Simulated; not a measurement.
# C2H9NOSi: a spread of methods and bases, part 2 of 2

Gaussian basis; the settings change from run to run. Earlier steps stand in the parts before.

## Step 6: B97M-V/ANO-RCC-VTZP

This run has finite nuclei.

in.yaml

```yaml
crystal:
  periodic: [false, false, false]
  atoms:
    - {symbol: C, position_ang: [-1.063056, -0.375502, 1.857993]}
    - {symbol: O, position_ang: [-0.727043, 0.554409, 0.860556]}
    - {symbol: Si, position_ang: [-0.187164, 0.101699, -0.634064]}
    - {symbol: C, position_ang: [1.522565, -0.622432, -0.512246]}
    - {symbol: N, position_ang: [-0.150695, 1.428558, -1.705727]}
    - {symbol: H, position_ang: [-1.595202, 0.146340, 2.656203]}
    - {symbol: H, position_ang: [-0.171237, -0.844121, 2.291765]}
    - {symbol: H, position_ang: [-1.715721, -1.169802, 1.473003]}
    - {symbol: H, position_ang: [-1.161880, -0.896468, -1.160638]}
    - {symbol: H, position_ang: [2.241305, 0.128434, -0.171751]}
    - {symbol: H, position_ang: [1.548005, -1.450577, 0.200749]}
    - {symbol: H, position_ang: [1.855773, -1.000941, -1.481159]}
    - {symbol: H, position_ang: [-1.008457, 1.872704, -1.990938]}
    - {symbol: H, position_ang: [0.599806, 2.098398, -1.655145]}
basis:
  gaussian: {orbitals: ANO-RCC-VTZP, nuclear_model: gaussian}
hamiltonian: {xc: {name: B97M-V}}
output: {forces: true}
```

Command:

```
$ dft run in.yaml --threads 4 --pin off --events-out ev --progress --plain --max-ram 10444MiB
```

The program printed (excerpt; [...] marks lines left out):

```text
Functional definition: B97M-V
  name "B97M-V"
  cite "Mardirossian & Head-Gordon, J. Chem. Phys. 142, 074111 (2015) doi:10.1063/1.4907719"
  cite "Becke, J. Chem. Phys. 107, 8554 (1997) doi:10.1063/1.475007"
  cite "Vydrov & Van Voorhis, J. Chem. Phys. 133, 244103 (2010) doi:10.1063/1.3521275"
  # Of w^i u^j: cxij and so on, Table III.
[...]
  gx(w, u) = cx00 + cx01*u + cx02*u^2 + (cx10 + cx11*u)*w
  gss(w, u) = css00 + css02*u^2 + css10*w + (css32*w^3 + css42*w^4)*u^2
  gos(w, u) = cos00 + cos01*u + cos03*u^3 + cos10*w + cos32*w^3*u^2
[...]
      + integral(e_c_pw_mod_opposite_spin*gos(b97_w_opposite, b97_u_opposite)) + vv10(b, c)
1747 factors; their error is unknown
[...]
mean field -13657.33822914 eV, -501.8979226444 hartree, gradient 5.8e-5 eV, S^2 0.000000; 0 other end points of the search recorded, 0 dependent functions left out
[...]
Atom 4 at    -0.150695     1.428558    -1.705727 Å, force    -0.030121     0.058032    -0.001734 eV/Å
Atom 5 at    -1.595202     0.146340     2.656203 Å, force     0.116449    -0.109477    -0.174076 eV/Å
Atom 6 at    -0.171237    -0.844121     2.291765 Å, force    -0.157580     0.076011    -0.075572 eV/Å
Atom 7 at    -1.715721    -1.169802     1.473003 Å, force     0.116349     0.138445     0.071648 eV/Å
Atom 8 at    -1.161880    -0.896468    -1.160638 Å, force     0.031449     0.044830     0.028872 eV/Å
Atom 9 at     2.241305     0.128434    -0.171751 Å, force    -0.114958    -0.139610    -0.062557 eV/Å
Atom 10 at     1.548005    -1.450577     0.200749 Å, force     0.016113     0.149208    -0.129250 eV/Å
Atom 11 at     1.855773    -1.000941    -1.481159 Å, force    -0.038170     0.058992     0.193779 eV/Å
Atom 12 at    -1.008457     1.872704    -1.990938 Å, force     0.215344    -0.034302     0.068239 eV/Å
Atom 13 at     0.599806     2.098398    -1.655145 Å, force    -0.195875    -0.095642    -0.014026 eV/Å
Dipole moment:     0.102150     0.049384     0.052825 e Å
```

Wall time 19 s (4 threads of AMD EPYC 7B13, shared host); peak memory 0.7 GiB.

Largest force 0.261 eV/Å, dipole 0.60 D.

## Step 7: B3LYP/6-31G*

Set apart from the defaults: a grid of angular degree 23, high accuracy.

Changes to in.yaml since step 6:

```diff
@@ -18,4 +18,5 @@
 basis:
-  gaussian: {orbitals: ANO-RCC-VTZP, nuclear_model: gaussian}
-hamiltonian: {xc: {name: B97M-V}}
+  gaussian: {orbitals: "6-31G*", final_grid: {core_spheres: 8, valence_spheres: 7, degree: 23}}
+hamiltonian: {xc: {name: B3LYP}}
+accuracy: high
 output: {forces: true}
```

Launched as before.

The program printed (excerpt; [...] marks lines left out):

```text
Functional definition: B3LYP
  name "B3LYP"
  cite "Stephens, Devlin, Chabalowski & Frisch, J. Phys. Chem. 98, 11623 (1994) doi:10.1021/j100096a001"
  cite "Becke, Phys. Rev. A 38, 3098 (1988) doi:10.1103/PhysRevA.38.3098"
  cite "Lee, Yang & Parr, Phys. Rev. B 37, 785 (1988) doi:10.1103/PhysRevB.37.785"
  cite "Vosko, Wilk & Nusair, Can. J. Phys. 58, 1200 (1980) doi:10.1139/p80-159"
[...]
2319 factors; integrals over basis functions are off by at most 4.4e-9 eV
[...]
mean field -13637.39292095 eV, -501.1649460881 hartree, gradient 9.8e-8 eV, S^2 0.000000; 0 other end points of the search recorded, 0 dependent functions left out
[...]
reference -13637.39298062 eV, -501.1649482807 hartree; 25, 25 occupied and 72, 72 virtual orbitals, 2319 factors
Total energy: -13637.39298062 eV, -501.1649482807 hartree
[...]
Atom 4 at    -0.150695     1.428558    -1.705727 Å, force     0.049612     0.054683    -0.293196 eV/Å
Atom 5 at    -1.595202     0.146340     2.656203 Å, force    -0.054899     0.036796     0.092234 eV/Å
Atom 6 at    -0.171237    -0.844121     2.291765 Å, force     0.079050    -0.053331     0.058194 eV/Å
Atom 7 at    -1.715721    -1.169802     1.473003 Å, force    -0.066885    -0.087782    -0.006339 eV/Å
Atom 8 at    -1.161880    -0.896468    -1.160638 Å, force    -0.020241    -0.019261    -0.051345 eV/Å
Atom 9 at     2.241305     0.128434    -0.171751 Å, force     0.102866     0.046451     0.029745 eV/Å
Atom 10 at     1.548005    -1.450577     0.200749 Å, force     0.050394    -0.087128     0.069388 eV/Å
Atom 11 at     1.855773    -1.000941    -1.481159 Å, force     0.065089    -0.048599    -0.084909 eV/Å
Atom 12 at    -1.008457     1.872704    -1.990938 Å, force    -0.216564     0.125750    -0.068625 eV/Å
Atom 13 at     0.599806     2.098398    -1.655145 Å, force     0.181556     0.180504     0.022843 eV/Å
Dipole moment:     0.073088     0.034940     0.055742 e Å
```

Run time: 3 s. Hardware: 4 threads of AMD EPYC 7B13, shared host.

Largest force 0.515 eV/Å, dipole 0.47 D.

## Step 8: PBEsol/def2-mTZVP

Set apart from the defaults: unrestricted orbitals, density fitting with def2-universal-jkfit, a grid of angular degree 47.

Changes to in.yaml since step 7:

```diff
@@ -18,5 +18,5 @@
 basis:
-  gaussian: {orbitals: "6-31G*", final_grid: {core_spheres: 8, valence_spheres: 7, degree: 23}}
-hamiltonian: {xc: {name: B3LYP}}
-accuracy: high
+  gaussian: {orbitals: def2-mTZVP, fitting: {mean_field: def2-universal-jkfit}, final_grid: {core_spheres: 20, valence_spheres: 16, degree: 47}}
+magnetization: {spin_polarized: true, initial_magnetization: 0}
+hamiltonian: {xc: {name: PBEsol}}
 output: {forces: true}
```

Same command.

The program printed (excerpt; [...] marks lines left out):

```text
Functional definition: PBEsol
  name "PBEsol"
  cite "Perdew et al., Phys. Rev. Lett. 100, 136406 (2008) doi:10.1103/PhysRevLett.100.136406"
  cite "Perdew, Burke & Ernzerhof, Phys. Rev. Lett. 77, 3865 (1996) doi:10.1103/PhysRevLett.77.3865"
  parent pbesol
[...]
594 factors; integrals over basis functions are off by at most 8.8e-1 eV
[...]
mean field -13591.04219890 eV, -499.4615884702 hartree, gradient 3.5e-5 eV, S^2 0.000000; 0 other end points of the search recorded, 0 dependent functions left out
[...]
reference -13591.04224554 eV, -499.4615901843 hartree; 25, 25 occupied and 105, 105 virtual orbitals, 594 factors
Total energy: -13591.04224554 eV, -499.4615901843 hartree
Atom 0 at    -1.063056    -0.375502     1.857993 Å, force     0.042966     0.020752    -0.076964 eV/Å
Atom 1 at    -0.727043     0.554409     0.860556 Å, force    -0.131415     0.453103     0.273349 eV/Å
[...]
Atom 4 at    -0.150695     1.428558    -1.705727 Å, force     0.065322    -0.343854    -0.106830 eV/Å
Atom 5 at    -1.595202     0.146340     2.656203 Å, force    -0.175782     0.154591     0.274915 eV/Å
Atom 6 at    -0.171237    -0.844121     2.291765 Å, force     0.279558    -0.173777     0.169517 eV/Å
Atom 7 at    -1.715721    -1.169802     1.473003 Å, force    -0.228624    -0.279311    -0.105874 eV/Å
Atom 8 at    -1.161880    -0.896468    -1.160638 Å, force    -0.181847    -0.170339    -0.097829 eV/Å
Atom 9 at     2.241305     0.128434    -0.171751 Å, force     0.240841     0.195317     0.104390 eV/Å
Atom 10 at     1.548005    -1.450577     0.200749 Å, force     0.039524    -0.248144     0.208080 eV/Å
Atom 11 at     1.855773    -1.000941    -1.481159 Å, force     0.128983    -0.127174    -0.273219 eV/Å
Atom 12 at    -1.008457     1.872704    -1.990938 Å, force    -0.493103     0.265598    -0.176567 eV/Å
Atom 13 at     0.599806     2.098398    -1.655145 Å, force     0.435307     0.395643     0.017548 eV/Å
Dipole moment:     0.067495     0.060161     0.059018 e Å
```

Run time: 3.7 s. Hardware: 4 threads of AMD EPYC 7B13, shared host.

Largest force 0.589 eV/Å, dipole 0.52 D, ⟨S²⟩ 0.000.

## Step 9: B97/ANO-RCC-VTZP

Changes to in.yaml since step 8:

```diff
@@ -18,5 +18,3 @@
 basis:
-  gaussian: {orbitals: def2-mTZVP, fitting: {mean_field: def2-universal-jkfit}, final_grid: {core_spheres: 20, valence_spheres: 16, degree: 47}}
-magnetization: {spin_polarized: true, initial_magnetization: 0}
-hamiltonian: {xc: {name: PBEsol}}
-output: {forces: true}
+  gaussian: {orbitals: ANO-RCC-VTZP}
+hamiltonian: {xc: {name: B97}}
```

Same command.

The program printed (excerpt; [...] marks lines left out):

```text
Functional definition: B97
  name "B97"
  cite "Becke, J. Chem. Phys. 107, 8554 (1997) doi:10.1063/1.475007"
[...]
      + integral(e_c_pw_opposite_spin*poly(b97_u_opposite, cos0, cos1, cos2))
1762 factors; their error is unknown
[...]
mean field -13657.27695871 eV, -501.8956709978 hartree, gradient 5.3e-5 eV, S^2 0.000000; 0 other end points of the search recorded, 0 dependent functions left out
reference -13657.27700824 eV, -501.8956728181 hartree; 25, 25 occupied and 255, 255 virtual orbitals, 1762 factors
Total energy: -13657.27700824 eV, -501.8956728181 hartree
Relativity: scalar
```

It took 12 s on 4 threads of AMD EPYC 7B13, shared host; peak memory 0.83 GiB.

## Step 10: BLYP/aug-cc-pVDZ

Options: charge +1, multiplicity 2, D4 dispersion.

Changes to in.yaml since step 9:

```diff
@@ -18,3 +18,6 @@
 basis:
-  gaussian: {orbitals: ANO-RCC-VTZP}
-hamiltonian: {xc: {name: B97}}
+  gaussian: {orbitals: aug-cc-pVDZ}
+total_charge: 1
+magnetization: {spin_polarized: true, initial_magnetization: 1}
+hamiltonian: {xc: {name: BLYP}, dispersion: d4}
+output: {forces: true}
```

The command is unchanged.

The program printed (excerpt; [...] marks lines left out):

```text
Functional definition: BLYP
  name "BLYP"
  cite "Becke, Phys. Rev. A 38, 3098 (1988) doi:10.1103/PhysRevA.38.3098"
  cite "Lee, Yang & Parr, Phys. Rev. B 37, 785 (1988) doi:10.1103/PhysRevB.37.785"
[...]
1786 factors; their error is unknown
[...]
mean field -13626.28192732 eV, -500.7566246034 hartree, gradient 1.2e-5 eV, S^2 0.752740; 3 other end points of the search recorded, 0 dependent functions left out
[...]
reference -13626.28239249 eV, -500.7566416980 hartree; 25, 24 occupied and 175, 176 virtual orbitals, 1786 factors
Total energy: -13626.80440907 eV, -500.7758254536 hartree
Atom 0 at    -1.063056    -0.375502     1.857993 Å, force    -1.201449    -0.123912     0.766192 eV/Å
Atom 1 at    -0.727043     0.554409     0.860556 Å, force     0.041156     0.987546     1.206263 eV/Å
Atom 2 at    -0.187164     0.101699    -0.634064 Å, force     0.922947    -1.968371    -1.300721 eV/Å
[...]
Atom 4 at    -0.150695     1.428558    -1.705727 Å, force    -0.408689     0.774905    -0.331622 eV/Å
Atom 5 at    -1.595202     0.146340     2.656203 Å, force    -0.102602     0.226095     0.252659 eV/Å
Atom 6 at    -0.171237    -0.844121     2.291765 Å, force     0.602747    -0.169061     0.006659 eV/Å
Atom 7 at    -1.715721    -1.169802     1.473003 Å, force    -0.091353    -0.389418    -0.177755 eV/Å
Atom 8 at    -1.161880    -0.896468    -1.160638 Å, force    -0.230312    -0.131331    -0.137823 eV/Å
Atom 9 at     2.241305     0.128434    -0.171751 Å, force     0.205946     0.338867     0.161996 eV/Å
Atom 10 at     1.548005    -1.450577     0.200749 Å, force    -0.020383    -0.304349     0.248749 eV/Å
Atom 11 at     1.855773    -1.000941    -1.481159 Å, force    -0.126614    -0.087518    -0.555810 eV/Å
Atom 12 at    -1.008457     1.872704    -1.990938 Å, force    -0.691038     0.444798    -0.303749 eV/Å
Atom 13 at     0.599806     2.098398    -1.655145 Å, force     0.735647     0.503048    -0.367833 eV/Å
Dipole moment:    -0.016388     0.072182    -0.066340 e Å
```

Wall time 11 s (4 threads of AMD EPYC 7B13, shared host).

Largest force 2.533 eV/Å, ⟨S²⟩ 0.753.

## Step 11: The runs in one table

```csv
level,charge,multiplicity,geometry,functions,energy (eV),time
LC-wPBE/6-31++G**,0,1,relaxed,153,-13631.732,2 s
LC-wPBE/ANO-RCC-VTZP,0,3,relaxed,280,-13648.112,25 s
r2SCAN50/def2-TZVPP,0,1,shaken,292,-13631.170,8 s
r2SCANh/ANO-RCC-VTZP,0,1,shaken,280,-13654.195,15 s
B97M-V/ANO-RCC-VTZP,0,1,relaxed,280,-13657.338,19 s
B3LYP/6-31G*,0,1,relaxed,97,-13637.393,3 s
PBEsol/def2-mTZVP,0,1,relaxed,130,-13591.042,3.7 s
B97/ANO-RCC-VTZP,0,1,relaxed,280,-13657.277,12 s
BLYP/aug-cc-pVDZ,1,2,relaxed,200,-13626.804,11 s
```

## Step 12: What came out

What follows sums up all 2 parts.

```
                                         quantity                       value
                                             runs                           9
                                         quickest      LC-wPBE/6-31++G**, 2 s
                                          slowest  LC-wPBE/ANO-RCC-VTZP, 25 s
spread of total energies, same state and geometry                     66.3 eV
                  dipole, same state and geometry              0.47 to 0.60 D
```

In words: Run time spans a factor of 13, from LC-wPBE/6-31++G** to LC-wPBE/ANO-RCC-VTZP. The jobs differ in tasks and options as well as level. The totals spread over 66 eV; they can't be compared across methods or bases. Some of these runs are scalar-relativistic and others not, which shifts the totals of all-electron atoms past neon by several eV an atom and more; core potentials, where a basis has them, take the core out of the total altogether. At the PBE0-D4/def2-TZVP geometry and in the same state, the sound runs without point charges leave forces up to 0.59 eV/Å (PBEsol/def2-mTZVP), against 18.7 eV/Å where the atoms were moved. At that geometry and state the dipole changes by 27 % between the lowest and highest value.
